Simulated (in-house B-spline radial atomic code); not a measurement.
# Md⁹⁺: binding energies from hole states, part 2 of 2

Wanted: ΔSCF binding energies of Md⁹⁺.

Calculated with an in-house B-spline radial atomic code; Dirac-Coulomb Hartree-Fock. Wanted: ΔSCF binding energies of Md⁹⁺.

## Step 6: The 3s hole

Settings of the run:

```ini
Z = 101
electrons = 91.0
configuration = 1s2 2s2 2p6 3s1 3p6 3d10 4s2 4p6 4d10 4f14 5s2 5p6 5d10 5f6 6s2 6p6
hamiltonian = dirac
method = hf
spin_polarised = False
nucleus = fermi
rms_radius = 5.892056891708521
mass_number = 258
atomic_mass = 258.098433634
speed_of_light = 137.035999084
```

Results of the run:

```text
{
  "status": "converged",
  "scf [iteration, energy, orbital gradient]": [
    [1, -35444.810678, 2.4],
    [2, -35480.1287715, 0.769],
    [3, -35489.6280042, 0.22],
    [4, -35490.334949, 0.0807],
    [5, -35490.3983024, 0.0267],
    [6, -35490.4077813, 0.00982],
    [7, -35490.4086242, 0.000573],
    [8, -35490.4086284, 7.13e-05],
    [9, -35490.4086284, 2.31e-06],
    [10, -35490.4086284, 2.1e-07]
  ],
  "energy [hartree]": {"total": -35490.4086284, "kinetic": 45879.2162315, "nuclear": -93204.7006407, "coulomb": 12365.9365014, "exact_exchange": -530.860720683},
  "breit [hartree]": {"gaunt": 58.71497, "retardation": -6.108762, "frequency_dependence": -1.598619},
  "qed [hartree]": {"self_energy": 50.80941, "uehling": -14.79242, "wichmann_kroll": 0.8679529},
  "recoil [hartree]": 0.04034996,
  "total_with_corrections [hartree]": -35402.4757409,
  "orbitals [hartree, bohr; first row names the columns]": [
    ["name", "occ", "eps", "<r>"],
    ["1s1/2", 2.0, -5403.2599, 0.011811],
    ["2s1/2", 2.0, -1063.5355, 0.048648],
    ["2p1/2", 2.0, -1029.1802, 0.038808],
    ["2p3/2", 4.0, -802.33172, 0.050294],
    ["3s1/2", 1.0, -287.25472, 0.12728],
    ["3p1/2", 2.0, -270.6619, 0.11856],
    ["3p3/2", 4.0, -216.368, 0.13897],
    ["3d3/2", 4.0, -192.45016, 0.11918],
    ["3d5/2", 6.0, -182.13523, 0.12501],
    ["4s1/2", 2.0, -84.368222, 0.27255],
    ["4p1/2", 2.0, -77.019559, 0.26935],
    ["4p3/2", 4.0, -61.858851, 0.30666],
    ["4d3/2", 4.0, -50.193529, 0.29946],
    ["4d5/2", 6.0, -47.484286, 0.31019],
    ["4f5/2", 6.0, -32.088686, 0.29105],
    ["4f7/2", 8.0, -31.321336, 0.29615],
    ["5s1/2", 2.0, -25.496524, 0.55116],
    ["5p1/2", 2.0, -22.279774, 0.56532],
    ["5p3/2", 4.0, -18.226607, 0.63807],
    ["5d3/2", 4.0, -13.307005, 0.68561],
    ["5d5/2", 6.0, -12.667507, 0.70891],
    ["5f5/2", 2.5714, -7.1561131, 0.83534],
    ["5f7/2", 3.4286, -7.0364312, 0.84901],
    ["6s1/2", 2.0, -8.7265069, 1.1089],
    ["6p1/2", 2.0, -7.4613059, 1.1714],
    ["6p3/2", 4.0, -6.4511336, 1.3174]
  ],
  "sum_r [bohr^k]": {"-1": 923.1362, "1": 38.70217, "2": 30.70914},
  "energy_minus_base [hartree]": 281.480678,
  "energy_minus_base_with_corrections [hartree]": 280.274245
}
```

Wall time 1.3 s (1 thread, shared host).

## Step 7: The 3p1/2 hole

Settings: those of step 6 with these lines changed.

```diff
@@ -2,3 +2,3 @@
 electrons = 91.0
-configuration = 1s2 2s2 2p6 3s1 3p6 3d10 4s2 4p6 4d10 4f14 5s2 5p6 5d10 5f6 6s2 6p6
+configuration = 1s2 2s2 2p6 3s2 3p-1 3p+4 3d10 4s2 4p6 4d10 4f14 5s2 5p6 5d10 5f6 6s2 6p6
 hamiltonian = dirac
```

Results of the run:

```text
{
  "status": "converged",
  "scf [iteration, energy, orbital gradient]": [
    [1, -35460.9351223, 2.86],
    [2, -35496.1409284, 0.774],
    [3, -35505.7234234, 0.22],
    [4, -35506.4327816, 0.0806],
    [5, -35506.4958481, 0.0267],
    [6, -35506.5053922, 0.00949],
    [7, -35506.5062195, 0.00057],
    [8, -35506.5062237, 7.14e-05],
    [9, -35506.5062237, 2.29e-06],
    [10, -35506.5062237, 2.11e-07]
  ],
  "energy [hartree]": {"total": -35506.5062237, "kinetic": 45903.2375783, "nuclear": -93233.7705725, "coulomb": 12355.5039279, "exact_exchange": -531.47715745},
  "breit [hartree]": {"gaunt": 58.24794, "retardation": -6.073966, "frequency_dependence": -1.61423},
  "qed [hartree]": {"self_energy": 51.44502, "uehling": -14.98082, "wichmann_kroll": 0.8773187},
  "recoil [hartree]": 0.04135885,
  "total_with_corrections [hartree]": -35418.5636105,
  "orbitals [hartree, bohr; first row names the columns]": [
    ["name", "occ", "eps", "<r>"],
    ["1s1/2", 2.0, -5404.5697, 0.011809],
    ["2s1/2", 2.0, -1064.3985, 0.048603],
    ["2p1/2", 2.0, -1029.3653, 0.038838],
    ["2p3/2", 4.0, -802.93213, 0.050283],
    ["3s1/2", 2.0, -286.68847, 0.12694],
    ["3p1/2", 1.0, -271.62054, 0.11892],
    ["3p3/2", 4.0, -216.91937, 0.13885],
    ["3d3/2", 4.0, -192.24485, 0.11913],
    ["3d5/2", 6.0, -182.43243, 0.12493],
    ["4s1/2", 2.0, -84.491265, 0.27258],
    ["4p1/2", 2.0, -76.923255, 0.26918],
    ["4p3/2", 4.0, -61.909418, 0.30653],
    ["4d3/2", 4.0, -50.199007, 0.29939],
    ["4d5/2", 6.0, -47.511267, 0.31005],
    ["4f5/2", 6.0, -32.054516, 0.29118],
    ["4f7/2", 8.0, -31.336988, 0.29597],
    ["5s1/2", 2.0, -25.522847, 0.55085],
    ["5p1/2", 2.0, -22.258359, 0.56553],
    ["5p3/2", 4.0, -18.236991, 0.63782],
    ["5d3/2", 4.0, -13.307444, 0.68554],
    ["5d5/2", 6.0, -12.672218, 0.70868],
    ["5f5/2", 2.5714, -7.1500416, 0.83584],
    ["5f7/2", 3.4286, -7.0381228, 0.84872],
    ["6s1/2", 2.0, -8.7328845, 1.1083],
    ["6p1/2", 2.0, -7.4560367, 1.172],
    ["6p3/2", 4.0, -6.4534558, 1.317]
  ],
  "sum_r [bohr^k]": {"-1": 923.4289, "1": 38.70235, "2": 30.70034},
  "energy_minus_base [hartree]": 265.383083,
  "energy_minus_base_with_corrections [hartree]": 264.186376
}
```

Wall time 1.3 s (1 thread, shared host).

## Step 8: The 3p3/2 hole

Settings of the run:

```ini
Z = 101
electrons = 91.0
configuration = 1s2 2s2 2p6 3s2 3p-2 3p+3 3d10 4s2 4p6 4d10 4f14 5s2 5p6 5d10 5f6 6s2 6p6
hamiltonian = dirac
method = hf
spin_polarised = False
nucleus = fermi
rms_radius = 5.892056891708521
mass_number = 258
atomic_mass = 258.098433634
speed_of_light = 137.035999084
```

Results of the run:

```text
{
  "status": "converged",
  "scf [iteration, energy, orbital gradient]": [
    [1, -35514.7174853, 2.42],
    [2, -35550.0730323, 0.768],
    [3, -35559.4771707, 0.22],
    [4, -35560.1804041, 0.0806],
    [5, -35560.2438434, 0.0266],
    [6, -35560.2532391, 0.00994],
    [7, -35560.2540986, 0.000565],
    [8, -35560.2541027, 6.99e-05],
    [9, -35560.2541028, 2.13e-06],
    [10, -35560.2541028, 2.12e-07]
  ],
  "energy [hartree]": {"total": -35560.2541028, "kinetic": 46124.9836792, "nuclear": -93528.1097802, "coulomb": 12376.3323238, "exact_exchange": -533.460325618},
  "breit [hartree]": {"gaunt": 58.74811, "retardation": -6.073814, "frequency_dependence": -1.511695},
  "qed [hartree]": {"self_energy": 51.48896, "uehling": -15.03355, "wichmann_kroll": 0.8809564},
  "recoil [hartree]": 0.0409328,
  "total_with_corrections [hartree]": -35471.7142038,
  "orbitals [hartree, bohr; first row names the columns]": [
    ["name", "occ", "eps", "<r>"],
    ["1s1/2", 2.0, -5402.4794, 0.01181],
    ["2s1/2", 2.0, -1063.3852, 0.04862],
    ["2p1/2", 2.0, -1028.7837, 0.03881],
    ["2p3/2", 4.0, -801.79207, 0.050338],
    ["3s1/2", 2.0, -286.30965, 0.12698],
    ["3p1/2", 2.0, -270.83138, 0.11861],
    ["3p3/2", 3.0, -216.68099, 0.13944],
    ["3d3/2", 4.0, -192.28962, 0.11925],
    ["3d5/2", 6.0, -181.78654, 0.12506],
    ["4s1/2", 2.0, -84.434498, 0.27275],
    ["4p1/2", 2.0, -77.004263, 0.26943],
    ["4p3/2", 4.0, -61.811676, 0.30646],
    ["4d3/2", 4.0, -50.172659, 0.29959],
    ["4d5/2", 6.0, -47.454384, 0.31037],
    ["4f5/2", 6.0, -32.086991, 0.29118],
    ["4f7/2", 8.0, -31.28866, 0.29647],
    ["5s1/2", 2.0, -25.513624, 0.55104],
    ["5p1/2", 2.0, -22.278554, 0.5654],
    ["5p3/2", 4.0, -18.21743, 0.63827],
    ["5d3/2", 4.0, -13.304259, 0.68578],
    ["5d5/2", 6.0, -12.662427, 0.70918],
    ["5f5/2", 2.5714, -7.1569422, 0.83539],
    ["5f7/2", 3.4286, -7.0328028, 0.84951],
    ["6s1/2", 2.0, -8.7311091, 1.1085],
    ["6p1/2", 2.0, -7.4612086, 1.1714],
    ["6p3/2", 4.0, -6.4489611, 1.3178]
  ],
  "sum_r [bohr^k]": {"-1": 926.344, "1": 38.70247, "2": 30.72052},
  "energy_minus_base [hartree]": 211.635204,
  "energy_minus_base_with_corrections [hartree]": 211.035782
}
```

It took 1.3 s on 1 thread, shared host.

## Step 9: What the holes cost

The summary covers parts 1 to 2.

| hole | ΔSCF (eV) | with Breit, QED, recoil (eV) | −ε of the parent (eV) | −ε less ΔSCF (eV) |
| --- | --- | --- | --- | --- |
| 1s | 146723.4 | 145695.2 | 146834.2 | 110.83 |
| 2s | 28725.1 | 28574.2 | 28789.7 | 64.60 |
| 2p1/2 | 27767.7 | 27614.4 | 27839.0 | 71.29 |
| 2p3/2 | 21612.7 | 21532.7 | 21675.6 | 62.93 |
| 3s | 7659.48 | 7626.65 | 7694.99 | 35.51 |
| 3p1/2 | 7221.44 | 7188.88 | 7258.85 | 37.41 |
| 3p3/2 | 5758.89 | 5742.58 | 5791.74 | 32.85 |

**Reading.** Relaxation of the remaining electrons brings each binding energy under −ε, by 110.8 eV for 1s and 32.85 eV for 3p3/2. The difference of the 1s and 2p3/2 holes gives a Kα1 line at 124162.5 eV for this charge state (with Breit, QED and recoil). The spin-orbit splitting of the 2p hole is 6081.64 eV with those corrections. Values are for the free ion, measured from the vacuum level.
